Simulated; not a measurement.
**AsH+ (doublet): inputs that go wrong**

3 inputs are run for AsH+ (doublet) as typed; the log has to tell whether the result can be used and what must change.

Program: an electronic-structure code, Gaussian basis. Level of theory: the settings change from run to run. These are calculated values, not measurements.

12 further runs of the same task are left out: 1 for a known fault of the program, 4 that didn't finish, 7 set aside as unsound or not needed.

## Step 1: The geometry

The geometry is a PBE0/def2-TZVP stationary point (not a proven minimum) of the parent state, kept for this charge and spin. No spin-orbit coupling is included. The filled d shell of As may be among the frozen orbitals whatever the setting's name suggests; the logs give the count.

2 atoms, charge 1, spin multiplicity 2.

Atoms are counted from 1 here; the program's logs count them from 0.

Bond lengths: As1–H2 1.529 Å.

## Step 2: Input 1

The input, in.yaml:

```yaml
crystal:
  periodic: [false, false, false]
  atoms:
    - {symbol: As, position_ang: [0.000000, 0.000000, 0.000000]}
    - {symbol: H, position_ang: [0.000000, 0.000000, 1.529400]}
basis:
  gaussian: {orbitals: aug-cc-pVDZ}
total_charge: 1
correlation: {method: fic_mrcisd_q, electrons: outside_noble_gas, active_space: {window: {electrons: 3, orbitals: 3}}}
magnetization: {spin_polarized: true, initial_magnetization: 1}
```

Launch:

```console
dft run in.yaml --threads 1 --pin off --events-out ev --progress --plain --max-ram 2393MiB
```

The program printed:

```text
Error: invalid value for `correlation.active_space`: it starts from restricted Hartree–Fock orbitals; set hamiltonian.xc: hf without magnetization.spin_polarized
```

Run time: 0.03 s. Hardware: 1 thread of Arm Neoverse V2, shared host.

Diagnosis: The run was refused. An active space is asked on unrestricted orbitals. Cure: drop spin_polarized: true.

## Step 3: Input 2

The input, in.yaml:

```yaml
crystal:
  periodic: [false, false, false]
  atoms:
    - {symbol: As, position_ang: [0.000000, 0.000000, 0.000000]}
    - {symbol: H, position_ang: [0.000000, 0.000000, 1.529400]}
basis:
  gaussian: {orbitals: aug-cc-pVTZ}
total_charge: 1
magnetization: {spin_polarized: false, initial_magnetization: 1}
correlation: {method: ccsdtq, electrons: all}
```

The command is unchanged.

The program printed:

```text
Functional definition: HF
  name "HF"
  cite "Fock, Z. Phys. 61, 126 (1930) doi:10.1007/BF01340294"
  parent pbe
  exchange = exact_x
  correlation = 0
859 factors; integrals over basis functions are off by at most 1.7e-7 eV
mean field evaluation 1: about -60802.6049 eV, gradient 8.1e0 eV
mean field evaluation 2: about -60802.6058 eV, gradient 8.1e0 eV
mean field evaluation 4: about -60802.8498 eV, gradient 6.5e-1 eV
mean field evaluation 8: about -60802.8521 eV, gradient 3.5e-4 eV
mean field evaluation 16: about -60802.5130 eV, gradient 5.7e0 eV
mean field evaluation 32: about -60802.8521 eV, gradient 1.7e-2 eV
mean field -60802.85210201 eV, -2234.4636010954 hartree, gradient 3.7e-6 eV, S^2 0.750000; 2 other end points of the search recorded, 0 dependent functions left out
mean field evaluation 64: about -60802.9696 eV, gradient 1.6e-1 eV
reference -60802.85210201 eV, -2234.4636010954 hartree; 17, 16 occupied and 65, 66 virtual orbitals, 859 factors
Error: with its amplitudes the run needs 2787.99 GiB of memory by its plan, which may be too low or too high, and 2.33 GiB are given
refused for memory
```

Run time: 3.8 s. Hardware: 1 thread of Arm Neoverse V2, shared host.

**Diagnosis.** The run was refused for memory. The method is too large for the memory allowed. Cure: freeze cores, shrink the basis or take a lower level.

## Step 4: Input 3

The input, in.yaml:

```yaml
crystal:
  periodic: [false, false, false]
  atoms:
    - {symbol: As, position_ang: [0.000000, 0.000000, 0.000000]}
    - {symbol: H, position_ang: [0.000000, 0.000000, 1.529400]}
basis:
  gaussian: {orbitals: def2-TZVPP}
total_charge: 1
magnetization: {spin_polarized: false, initial_magnetization: 1}
correlation: {method: ccsdtq, electrons: all, diis_vectors: 1}
output: {forces: true}
```

Launched as before.

The program printed:

```text
Functional definition: HF
  name "HF"
  cite "Fock, Z. Phys. 61, 126 (1930) doi:10.1007/BF01340294"
  parent pbe
  exchange = exact_x
  correlation = 0
642 factors; integrals over basis functions are off by at most 2.0e-7 eV
mean field evaluation 1: about -60801.4607 eV, gradient 8.4e0 eV
mean field evaluation 2: about -60801.4612 eV, gradient 8.4e0 eV
mean field evaluation 4: about -60801.6811 eV, gradient 8.9e-1 eV
mean field evaluation 8: about -60801.6842 eV, gradient 2.7e-4 eV
mean field evaluation 16: about -60801.4059 eV, gradient 5.7e0 eV
mean field evaluation 32: about -60801.6842 eV, gradient 2.1e-2 eV
mean field -60801.68424551 eV, -2234.4206831605 hartree, gradient 1.3e-6 eV, S^2 0.750000; 2 other end points of the search recorded, 0 dependent functions left out
mean field evaluation 64: about -60801.8115 eV, gradient 1.2e-3 eV
reference -60801.68424551 eV, -2234.4206831605 hartree; 17, 16 occupied and 45, 46 virtual orbitals, 642 factors
```

It took 99 s on 1 thread of Arm Neoverse V2, shared host.

What is wrong: The run was cut at its time limit. The job is too large for the time given. Cure: a smaller basis or space, or a lower level; a longer limit helps only where the log shows it near its end.

## Step 5: Summary

```tsv
input	level	ended	cause	time
1	MRCISD+Q(3,3)/aug-cc-pVDZ	refused	an active space is asked on unrestricted orbitals	0.03 s
2	CCSDTQ on ROHF/aug-cc-pVTZ	out of memory	the method is too large for the memory allowed	3.8 s
3	CCSDTQ on ROHF/def2-TZVPP	cut at its time limit	the job is too large for the time given	99 s
```

1 refused, 1 out of memory, 1 cut at its time limit.
